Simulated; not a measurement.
**Rb: single points about a listed cell**

A set of self-consistent runs on Rb under further strains and shifts, swapped elements, distortions that keep the symmetry, to map its energy surface near the listed cell.

Method: DFT PBEsol, scalar-relativistic, plane waves, PAW.

## 1. The system as given

It takes space group Fm-3m (No. 225, cubic). The conventional cell has a = 7.280 Å, b = 7.280 Å, c = 7.280 Å, α = 90.00°, β = 90.00°, γ = 90.00°.

Structure file:

```xyz
1
Lattice="0.0000 3.6399 3.6399 3.6399 0.0000 3.6399 3.6399 3.6399 0.0000" Properties=species:S:1:pos:R:3 pbc="T T T"
Rb    0.0000    0.0000    0.0000
```

The structure comes from the Materials Project (structure only).

## 2. A change within the space group

Against the listed cell: strain xx, yy, zz, yz, xz, xy = +3.4, +3.4, +3.4, +0.0, +0.0, +0.0 %.

File input.yaml:

```yaml
crystal:
  lattice:
    - [0.0, 3.7653150957, 3.7653150957]
    - [3.7653150957, 0.0, 3.7653150957]
    - [3.7653150957, 3.7653150957, 0.0]
  atoms:
    - { symbol: Rb, position: [0.0, 0.0, 0.0] }
basis:
  ecutwfc: 420
kpoints:
  mp_grid: { grid: [10, 10, 10] }
hamiltonian:
  xc: pbesol
scf:
  occupations: { method: gaussian, width: 0.1 }
output:
  forces: true
  stress: true
  eigenvalues: true
  populations: true
```

Launch:

```
> dft run input.yaml --threads 1 --pin off --max-ram 1331MiB --backend cpu --events-out ev --progress --plain --runs-dir out
```

Log (excerpt; [...] marks lines left out):

```text
Warning: RAYON_NUM_THREADS=1 ignored (pool sized by the plan → 1); use --threads N
[...]
Pseudopotentials: kind: paw
Pseudopotential: Rb, paw, valence charge 9, recommended cutoff 420 eV (normal), Rb.paw
Functional definition: PBEsol
[...]
Crystal: 1 atoms, lattice volume = 106.766 Å³
Basis set: ecut = 420 eV, 2085 PW (Γ), exchange–correlation on 72×72×72 points (8 copies of the dense FFT grid, shifted against one another)
Bands: 9, of which v1, the nominal top of the filled ones, is band 5 counted from 1 (4 counted from 0)
Symmetry: 48 space group operations
Space group: Fm-3m (ITA 225), of the structure as read, at distance tolerance 4.7e-5 Å
k-points: 47 of 1000
[...]
SCF iter   1: F=—  HF=-3216.963584 eV  |F-HF|=—  |Δ(HF+E_count)|=         —  Δρ=5.83e-4  dr2=1.45e-4  ethr=1.77e-3  ⟨swp⟩=7.5  Hψ=3562  notcnv=0
[...]
SCF iter   6: F=-3216.964520 eV  HF=-3216.964520 eV  |F-HF|=1.83e-9  |Δ(HF+E_count)|=   2.58e-8  Δρ=9.01e-7  dr2=1.76e-9  ethr=4.87e-10  ⟨swp⟩=4.3  Hψ=1798  notcnv=0
[...]
SCF converged after 6 iterations
Free energy (F): -3216.964520 eV
[...]
E sigma→0 (E₀):  -3216.961926 eV
Entropy (-TS):   -0.005188 eV (-5.188 meV/atom)
Fermi energy:    1.246783 eV
[...]
--- Forces (eV/Å), atoms counted from 1 ---
  atom   1  Rb    -0.00000000    -0.00000000     0.00000000
[...]
--- Stress (GPa, compression-positive) ---
       -0.413582       0.000000       0.000000
        0.000000      -0.413582       0.000000
        0.000000      -0.000000      -0.413582
  P = ⅓ Tr σ = -0.4136 GPa (-4.136 kbar)
--- Band table (eV; the first three rows and the last of 47) ---
  k-point 0: bands = ["-27.6818", "-11.7374", "-11.7374", "-11.7374", "-0.4944", "4.7279", "4.7279", "4.7279", "5.9247"]
[...]
--- Löwdin populations: 1 site ---
  site symbol       q [e]
     0     Rb      8.9655
  spilling = 0.003829 (of n_electrons = 9.000000)
```

Wall time 6.4 s (1 thread of an x86-64 CPU, shared host); peak memory 0.35 GiB.

By site:

```csv
atom,Löwdin electrons
Rb1,8.97
```

## 3. Variant: mp_grid.shift [0.5, 0.5, 0.5]

Changes to input.yaml since step 2:

```diff
@@ -10,3 +10,3 @@
 kpoints:
-  mp_grid: { grid: [10, 10, 10] }
+  mp_grid: { grid: [10, 10, 10], shift: [0.5, 0.5, 0.5] }
 hamiltonian:
@@ -17,4 +17,3 @@
   forces: true
+  eigenvalues: true
   stress: true
-  eigenvalues: true
-  populations: true
```

Launch:

```
> dft run input.yaml --threads 1 --pin off --max-ram 1331MiB --backend cpu --events-out ev --progress --plain --runs-dir out
```

Log (excerpt; [...] marks lines left out):

```text
Warning: crystal.symmetry: narrowed to the stabiliser of the k-point mesh — unitary ops 48 → 12; excluded 36 operations that carry a point of the 10×10×10 mesh (shift [0.5, 0.5, 0.5]) off the mesh (the run samples exactly the mesh kpoints.mp_grid names, as under crystal.symmetry.detect: [...]
Warning: RAYON_NUM_THREADS=1 ignored (pool sized by the plan → 1); use --threads N
[...]
Pseudopotentials: kind: paw
Pseudopotential: Rb, paw, valence charge 9, recommended cutoff 420 eV (normal), Rb.paw
Functional definition: PBEsol
[...]
Crystal: 1 atoms, lattice volume = 106.766 Å³
Basis set: ecut = 420 eV, 2085 PW (Γ), exchange–correlation on 72×72×72 points (8 copies of the dense FFT grid, shifted against one another)
Bands: 9, of which v1, the nominal top of the filled ones, is band 5 counted from 1 (4 counted from 0)
Symmetry: 12 space group operations
k-points: 110 of 1000
[...]
SCF iter   1: F=—  HF=-3216.963258 eV  |F-HF|=—  |Δ(HF+E_count)|=         —  Δρ=5.75e-4  dr2=1.39e-4  ethr=1.77e-3  ⟨swp⟩=7.9  Hψ=8514  notcnv=0
[...]
SCF iter   6: F=-3216.964142 eV  HF=-3216.964142 eV  |F-HF|=2.08e-9  |Δ(HF+E_count)|=   1.80e-8  Δρ=9.92e-7  dr2=2.42e-9  ethr=4.94e-10  ⟨swp⟩=4.2  Hψ=4302  notcnv=0
[...]
SCF converged after 6 iterations
Free energy (F): -3216.964142 eV
[...]
E sigma→0 (E₀):  -3216.961564 eV
Entropy (-TS):   -0.005156 eV (-5.156 meV/atom)
Fermi energy:    1.279355 eV
[...]
--- Forces (eV/Å), atoms counted from 1 ---
  atom   1  Rb    -0.00000000    -0.00000000    -0.00000000
[...]
--- Stress (GPa, compression-positive) ---
       -0.415242      -0.018499      -0.018499
       -0.018499      -0.415242      -0.018499
       -0.018499      -0.018499      -0.415242
  P = ⅓ Tr σ = -0.4152 GPa (-4.152 kbar)
--- Band table (eV; the first three rows and the last of 110) ---
  k-point 0: bands = ["-27.6818", "-11.7387", "-11.7377", "-11.7377", "-0.4700", "4.6464", "4.7388", "4.7388", "5.8905"]
[...]
```

Run time: 10 s. Hardware: 1 thread of an x86-64 CPU, shared host; peak memory 0.42 GiB.

```csv
run,ending,energy change,pressure (GPa),gap (eV),force (eV/Å),cycles,time
step 2,converged,0,-0.4,0.00,0.00,6,6.4 s
variant,converged,+0.4 meV/atom,-0.4,0.00,0.00,6,10 s
```

Changing the k-point mesh leaves the energy as it was (+0.4 meV/atom). Cost: 10 s against 6.4 s.

## 4. A distortion of lower symmetry

What differs from the listed cell: strain xx, yy, zz, yz, xz, xy = +0.9, +0.9, +0.9, -1.0, +1.0, +1.0 %.

File input.yaml:

```yaml
crystal:
  lattice:
    - [0.0727976934, 3.6368271669, 3.6368271669]
    - [3.7096248603, 0.0, 3.7096248603]
    - [3.7096248603, 3.7096248603, 0.0]
  atoms:
    - { symbol: Rb, position: [0.0, 0.0, 0.0] }
basis:
  ecutwfc: 420
kpoints:
  mp_grid: { grid: [10, 9, 9] }
hamiltonian:
  xc: pbesol
scf:
  occupations: { method: gaussian, width: 0.1 }
output:
  forces: true
  stress: true
  eigenvalues: true
  populations: true
```

Launch:

```
> dft run input.yaml --threads 1 --pin off --max-ram 1331MiB --backend cpu --events-out ev --progress --plain --runs-dir out
```

Log (excerpt; [...] marks lines left out):

```text
Warning: crystal.symmetry: narrowed to the stabiliser of the k-point mesh — unitary ops 12 → 4; excluded 8 operations that carry a point of the 10×9×9 mesh (shift [0, 0, 0]) off the mesh (the run samples exactly the mesh kpoints.mp_grid names, as under crystal.symmetry.detect: false, and [...]
Warning: RAYON_NUM_THREADS=1 ignored (pool sized by the plan → 1); use --threads N
[...]
Pseudopotentials: kind: paw
Pseudopotential: Rb, paw, valence charge 9, recommended cutoff 420 eV (normal), Rb.paw
Functional definition: PBEsol
[...]
Crystal: 1 atoms, lattice volume = 99.093 Å³
Basis set: ecut = 420 eV, 1945 PW (Γ), exchange–correlation on 72×72×72 points (8 copies of the dense FFT grid, shifted against one another)
Bands: 9, of which v1, the nominal top of the filled ones, is band 5 counted from 1 (4 counted from 0)
Symmetry: 4 space group operations
k-points: 230 of 810
[...]
SCF iter   1: F=—  HF=-3216.979166 eV  |F-HF|=—  |Δ(HF+E_count)|=         —  Δρ=5.92e-4  dr2=1.35e-4  ethr=1.77e-3  ⟨swp⟩=7.7  Hψ=17643  notcnv=0
[...]
SCF iter   6: F=-3216.979964 eV  HF=-3216.979964 eV  |F-HF|=2.20e-9  |Δ(HF+E_count)|=   4.63e-8  Δρ=2.38e-6  dr2=9.59e-9  ethr=1.11e-9  ⟨swp⟩=6.5  Hψ=10649  notcnv=0
[...]
SCF converged after 6 iterations
Free energy (F): -3216.979964 eV
[...]
E sigma→0 (E₀):  -3216.977212 eV
Entropy (-TS):   -0.005504 eV (-5.504 meV/atom)
Fermi energy:    1.560177 eV
[...]
--- Forces (eV/Å), atoms counted from 1 ---
  atom   1  Rb     0.00000000     0.00000000     0.00000000
[...]
--- Stress (GPa, compression-positive) ---
       -0.323494      -0.046366      -0.046366
       -0.046366      -0.296671       0.059643
       -0.046366       0.059643      -0.296671
  P = ⅓ Tr σ = -0.3056 GPa (-3.056 kbar)
--- Band table (eV; the first three rows and the last of 230) ---
  k-point 0: bands = ["-27.3626", "-11.4151", "-11.4149", "-11.4134", "-0.3211", "4.9951", "4.9952", "5.1994", "6.3309"]
[...]
--- Löwdin populations: 1 site ---
  site symbol       q [e]
     0     Rb      8.9686
  spilling = 0.003490 (of n_electrons = 9.000000)
```

Run time: 26 s. Hardware: 1 thread of an x86-64 CPU, shared host; peak memory 0.5 GiB.

Site by site:

```csv
atom,Löwdin electrons
Rb1,8.97
```

## 5. Changed: ecutwfc 250 eV, ecutrho_ratio 4

Changes to input.yaml since step 4:

```diff
@@ -8,3 +8,4 @@
 basis:
-  ecutwfc: 420
+  ecutwfc: "250 eV"
+  ecutrho_ratio: 4
 kpoints:
@@ -17,4 +18,3 @@
   forces: true
+  eigenvalues: true
   stress: true
-  eigenvalues: true
-  populations: true
```

Launch:

```
> dft run input.yaml --threads 1 --pin off --max-ram 1331MiB --backend cpu --events-out ev --progress --plain --runs-dir out
```

Log (excerpt; [...] marks lines left out):

```text
Warning: basis.ecutwfc = 250 eV is below the records' recommended 420 eV, and the density's cutoff is lower with it unless basis.ecutrho_ratio is high enough to keep the records' density cutoff: compare with a run at a higher cutoff
Warning: basis.ecutrho_ratio = 4 (ecutrho = 1000 eV) is below the records' recommended 1680 eV
Warning: crystal.symmetry: narrowed to the stabiliser of the k-point mesh — unitary ops 12 → 4; excluded 8 operations that carry a point of the 10×9×9 mesh (shift [0, 0, 0]) off the mesh (the run samples exactly the mesh kpoints.mp_grid names, as under crystal.symmetry.detect: false, and [...]
Warning: RAYON_NUM_THREADS=1 ignored (pool sized by the plan → 1); use --threads N
[...]
Pseudopotentials: kind: paw
Pseudopotential: Rb, paw, valence charge 9, recommended cutoff 420 eV (normal), Rb.paw
Functional definition: PBEsol
[...]
Crystal: 1 atoms, lattice volume = 99.093 Å³
Basis set: ecut = 250 eV, 887 PW (Γ), exchange–correlation on 54×60×60 points (8 copies of the dense FFT grid, shifted against one another)
Bands: 9, of which v1, the nominal top of the filled ones, is band 5 counted from 1 (4 counted from 0)
Symmetry: 4 space group operations
k-points: 230 of 810
[...]
SCF iter   1: F=—  HF=-3216.970087 eV  |F-HF|=—  |Δ(HF+E_count)|=         —  Δρ=4.97e-4  dr2=6.03e-5  ethr=1.77e-3  ⟨swp⟩=7.2  Hψ=15057  notcnv=0
[...]
SCF iter   6: F=-3216.970696 eV  HF=-3216.970696 eV  |F-HF|=8.97e-10  |Δ(HF+E_count)|=   3.19e-8  Δρ=2.34e-6  dr2=1.57e-8  ethr=1.11e-9  ⟨swp⟩=5.4  Hψ=8348  notcnv=0
[...]
SCF converged after 6 iterations
Free energy (F): -3216.970696 eV
[...]
E sigma→0 (E₀):  -3216.967944 eV
Entropy (-TS):   -0.005503 eV (-5.503 meV/atom)
Fermi energy:    1.561382 eV
[...]
--- Forces (eV/Å), atoms counted from 1 ---
  atom   1  Rb     0.00000000     0.00000000     0.00000000
[...]
--- Stress (GPa, compression-positive) ---
       -0.322106      -0.046229      -0.046229
       -0.046229      -0.295313       0.059516
       -0.046229       0.059516      -0.295313
  P = ⅓ Tr σ = -0.3042 GPa (-3.042 kbar)
--- Band table (eV; the first three rows and the last of 230) ---
  k-point 0: bands = ["-27.3639", "-11.4173", "-11.4172", "-11.4158", "-0.3205", "4.9979", "4.9980", "5.2026", "6.3368"]
[...]
```

It took 9.1 s on 1 thread of an x86-64 CPU, shared host; peak memory 0.39 GiB.

```csv
run,ending,energy change,pressure (GPa),gap (eV),force (eV/Å),cycles,time
step 4,converged,0,-0.3,0.00,0.00,6,26 s
variant,converged,+9.3 meV/atom,-0.3,0.00,0.00,6,9.1 s
```

Changing the cutoff and numerical grids moves the energy by +9.3 meV/atom. The log warns that the cutoff is under what these potentials recommend, so the shift holds truncation error. Cost: 9.1 s against 26 s. These settings are too coarse to quote as the system's properties.

## 6. Substitution of an element, cell strained: Rb → Cs, first probe

The change: Cs takes all sites of Rb, and lengths are scaled by 1.065 as a first guess of the size; strain xx, yy, zz, yz, xz, xy = -2.1, -2.1, -2.1, +0.0, +0.0, +0.0 %.

File input.yaml:

```yaml
crystal:
  lattice:
    - [0.0, 3.7974277466, 3.7974277466]
    - [3.7974277466, 0.0, 3.7974277466]
    - [3.7974277466, 3.7974277466, 0.0]
  atoms:
    - { symbol: Cs, position: [0.0, 0.0, 0.0] }
basis:
  ecutwfc: 420
kpoints:
  mp_grid: { grid: [4, 4, 4] }
hamiltonian:
  xc: pbesol
scf:
  occupations: { method: gaussian, width: 0.1 }
output:
  forces: true
  stress: true
  eigenvalues: true
```

Launch:

```
> dft run input.yaml --threads 1 --pin off --max-ram 1331MiB --backend cpu --events-out ev --progress --plain --runs-dir out
```

Log (excerpt; [...] marks lines left out):

```text
Warning: RAYON_NUM_THREADS=1 ignored (pool sized by the plan → 1); use --threads N
[...]
Pseudopotentials: kind: paw
Pseudopotential: Cs, paw, valence charge 9, recommended cutoff 420 eV (normal), Cs.paw
Functional definition: PBEsol
[...]
Crystal: 1 atoms, lattice volume = 109.521 Å³
Basis set: ecut = 420 eV, 2109 PW (Γ), exchange–correlation on 72×72×72 points (8 copies of the dense FFT grid, shifted against one another)
Bands: 9, of which v1, the nominal top of the filled ones, is band 5 counted from 1 (4 counted from 0)
Symmetry: 48 space group operations
Space group: Fm-3m (ITA 225), of the structure as read, at distance tolerance 4.8e-5 Å
k-points: 8 of 64
[...]
SCF iter   1: F=—  HF=-5585.766105 eV  |F-HF|=—  |Δ(HF+E_count)|=         —  Δρ=6.13e-4  dr2=6.98e-4  ethr=1.77e-3  ⟨swp⟩=5.9  Hψ=564  notcnv=0
[...]
SCF iter   6: F=-5585.766880 eV  HF=-5585.766880 eV  |F-HF|=1.26e-10  |Δ(HF+E_count)|=  2.93e-10  Δρ=4.35e-7  dr2=2.13e-10  ethr=1.36e-10  ⟨swp⟩=3.1  Hψ=321  notcnv=0
[...]
SCF converged after 6 iterations
Free energy (F): -5585.766880 eV
[...]
E sigma→0 (E₀):  -5585.763994 eV
Entropy (-TS):   -0.005770 eV (-5.770 meV/atom)
Fermi energy:    2.442107 eV
[...]
--- Forces (eV/Å), atoms counted from 1 ---
  atom   1  Cs    -0.00000000    -0.00000000    -0.00000000
[...]
--- Stress (GPa, compression-positive) ---
        0.000612      -0.000000       0.000000
       -0.000000       0.000612      -0.000000
       -0.000000       0.000000       0.000612
  P = ⅓ Tr σ = 0.0006 GPa (0.006 kbar)
--- Band table (eV; the first three rows and the last of 8) ---
  k-point 0: bands = ["-21.4505", "-8.1601", "-8.1601", "-8.1601", "0.6236", "4.8419", "4.8419", "4.8419", "5.9923"]
[...]
```

Wall time 2 s (1 thread of an x86-64 CPU, shared host); peak memory 0.33 GiB.

## 7. Substitution of an element, cell strained: Rb → Cs

Changes to input.yaml since step 6:

```diff
@@ -10,3 +10,3 @@
 kpoints:
-  mp_grid: { grid: [4, 4, 4] }
+  mp_grid: { grid: [10, 10, 10] }
 hamiltonian:
```

Launch:

```
> dft run input.yaml --threads 1 --pin off --max-ram 1331MiB --backend cpu --events-out ev --progress --plain --runs-dir out
```

Log (excerpt; [...] marks lines left out):

```text
Warning: RAYON_NUM_THREADS=1 ignored (pool sized by the plan → 1); use --threads N
[...]
Pseudopotentials: kind: paw
Pseudopotential: Cs, paw, valence charge 9, recommended cutoff 420 eV (normal), Cs.paw
Functional definition: PBEsol
[...]
Crystal: 1 atoms, lattice volume = 109.521 Å³
Basis set: ecut = 420 eV, 2109 PW (Γ), exchange–correlation on 72×72×72 points (8 copies of the dense FFT grid, shifted against one another)
Bands: 9, of which v1, the nominal top of the filled ones, is band 5 counted from 1 (4 counted from 0)
Symmetry: 48 space group operations
Space group: Fm-3m (ITA 225), of the structure as read, at distance tolerance 4.8e-5 Å
k-points: 47 of 1000
[...]
SCF iter   1: F=—  HF=-5585.796245 eV  |F-HF|=—  |Δ(HF+E_count)|=         —  Δρ=4.99e-4  dr2=1.75e-4  ethr=1.77e-3  ⟨swp⟩=6.0  Hψ=3455  notcnv=0
[...]
SCF iter   6: F=-5585.796761 eV  HF=-5585.796761 eV  |F-HF|=7.19e-9  |Δ(HF+E_count)|=   5.17e-8  Δρ=4.99e-6  dr2=3.59e-8  ethr=1.11e-9  ⟨swp⟩=5.4  Hψ=2072  notcnv=0
[...]
SCF converged after 6 iterations
Free energy (F): -5585.796761 eV
[...]
E sigma→0 (E₀):  -5585.792995 eV
Entropy (-TS):   -0.007533 eV (-7.533 meV/atom)
Fermi energy:    2.339522 eV
[...]
--- Forces (eV/Å), atoms counted from 1 ---
  atom   1  Cs    -0.00000000    -0.00000000     0.00000000
[...]
--- Stress (GPa, compression-positive) ---
       -0.001022      -0.000000       0.000000
       -0.000000      -0.001022      -0.000000
       -0.000000      -0.000000      -0.001022
  P = ⅓ Tr σ = -0.0010 GPa (-0.010 kbar)
--- Band table (eV; the first three rows and the last of 47) ---
  k-point 0: bands = ["-21.4602", "-8.1692", "-8.1692", "-8.1692", "0.6214", "4.8397", "4.8397", "4.8397", "5.9864"]
[...]
```

Run time: 6 s. Hardware: 1 thread of an x86-64 CPU, shared host; peak memory 0.39 GiB.

## 8. Changing settings: ecutwfc 18.4 Ry, mp_grid.shift [0.5, 0.5, 0.5], preconditioner local_kerker

Changes to input.yaml since step 7:

```diff
@@ -8,5 +8,5 @@
 basis:
-  ecutwfc: 420
+  ecutwfc: "18.4 Ry"
 kpoints:
-  mp_grid: { grid: [10, 10, 10] }
+  mp_grid: { grid: [10, 10, 10], shift: [0.5, 0.5, 0.5] }
 hamiltonian:
@@ -15,5 +15,6 @@
   occupations: { method: gaussian, width: 0.1 }
+  mixing: { preconditioner: local_kerker }
 output:
   forces: true
+  eigenvalues: true
   stress: true
-  eigenvalues: true
```

Launch:

```
> dft run input.yaml --threads 1 --pin off --max-ram 1331MiB --backend cpu --events-out ev --progress --plain --runs-dir out
```

Log (excerpt; [...] marks lines left out):

```text
Warning: basis.ecutwfc = 250.34475346308957 eV is below the records' recommended 420 eV, and the density's cutoff is lower with it unless basis.ecutrho_ratio is high enough to keep the records' density cutoff: compare with a run at a higher cutoff
Warning: crystal.symmetry: narrowed to the stabiliser of the k-point mesh — unitary ops 48 → 12; excluded 36 operations that carry a point of the 10×10×10 mesh (shift [0.5, 0.5, 0.5]) off the mesh (the run samples exactly the mesh kpoints.mp_grid names, as under crystal.symmetry.detect: [...]
Warning: RAYON_NUM_THREADS=1 ignored (pool sized by the plan → 1); use --threads N
[...]
Pseudopotentials: kind: paw
Pseudopotential: Cs, paw, valence charge 9, recommended cutoff 420 eV (normal), Cs.paw
Functional definition: PBEsol
[...]
Crystal: 1 atoms, lattice volume = 109.521 Å³
Basis set: ecut = 250.34475346308957 eV, 965 PW (Γ), exchange–correlation on 60×60×60 points (8 copies of the dense FFT grid, shifted against one another)
Bands: 9, of which v1, the nominal top of the filled ones, is band 5 counted from 1 (4 counted from 0)
Symmetry: 12 space group operations
k-points: 110 of 1000
[...]
SCF iter   1: F=—  HF=-5585.754842 eV  |F-HF|=—  |Δ(HF+E_count)|=         —  Δρ=1.22e-3  dr2=3.62e-4  ethr=1.77e-3  ⟨swp⟩=5.9  Hψ=7744  notcnv=0
[...]
SCF iter   6: F=-5585.755374 eV  HF=-5585.755374 eV  |F-HF|=8.19e-12  |Δ(HF+E_count)|=   7.10e-9  Δρ=5.29e-7  dr2=2.39e-10  ethr=1.80e-10  ⟨swp⟩=2.7  Hψ=3468  notcnv=0
[...]
SCF converged after 6 iterations
Free energy (F): -5585.755374 eV
[...]
E sigma→0 (E₀):  -5585.752310 eV
Entropy (-TS):   -0.006127 eV (-6.127 meV/atom)
Fermi energy:    2.362728 eV
[...]
--- Forces (eV/Å), atoms counted from 1 ---
  atom   1  Cs     0.00000000     0.00000000     0.00000000
[...]
--- Stress (GPa, compression-positive) ---
       -0.006913      -0.021273      -0.021273
       -0.021273      -0.006913      -0.021273
       -0.021273      -0.021273      -0.006913
  P = ⅓ Tr σ = -0.0069 GPa (-0.069 kbar)
--- Band table (eV; the first three rows and the last of 110) ---
  k-point 0: bands = ["-21.4714", "-8.1736", "-8.1706", "-8.1706", "0.6522", "4.7821", "4.8541", "4.8541", "5.9558"]
[...]
```

It took 6 s on 1 thread of an x86-64 CPU, shared host; peak memory 0.36 GiB.

```csv
run,ending,energy change,pressure (GPa),gap (eV),force (eV/Å),cycles,time
step 7,converged,0,0.0,0.00,0.00,6,6 s
variant,converged,+41.4 meV/atom,0.0,0.00,0.00,6,6 s
```

Changing the cutoff, k-point mesh and mixing moves the energy by +41.4 meV/atom. More than one kind of setting changed, and this run alone doesn't tell their shares apart. The log warns that the cutoff is under what these potentials recommend, so the shift holds truncation error. These settings are too coarse to quote as the system's properties.

## 9. Summary of results

| step | case | energy (meV/atom) | pressure (GPa) | largest force (eV/Å) | gap on the mesh (eV) |
| --- | --- | --- | --- | --- | --- |
| 2 | a change within the space group | +0.0 | -0.4 | 0.00 | 0.00 |
| 4 | a distortion of lower symmetry | -15.3* | -0.3 | 0.00 | 0.00 |
| 7 | substitution of an element, cell strained: Rb → Cs | n/a | 0.0 | 0.00 | 0.00 |

Energies are counted from step 2, with the smearing taken to zero; a star marks another k mesh, which can shift energies by itself, so starred rows don't rank against the others. Other atoms or functionals have another zero of energy (n/a). A gap of 0.00 means none on the mesh at this level.

In words: The distorted cells of the listed formula and level show no gap on the mesh.
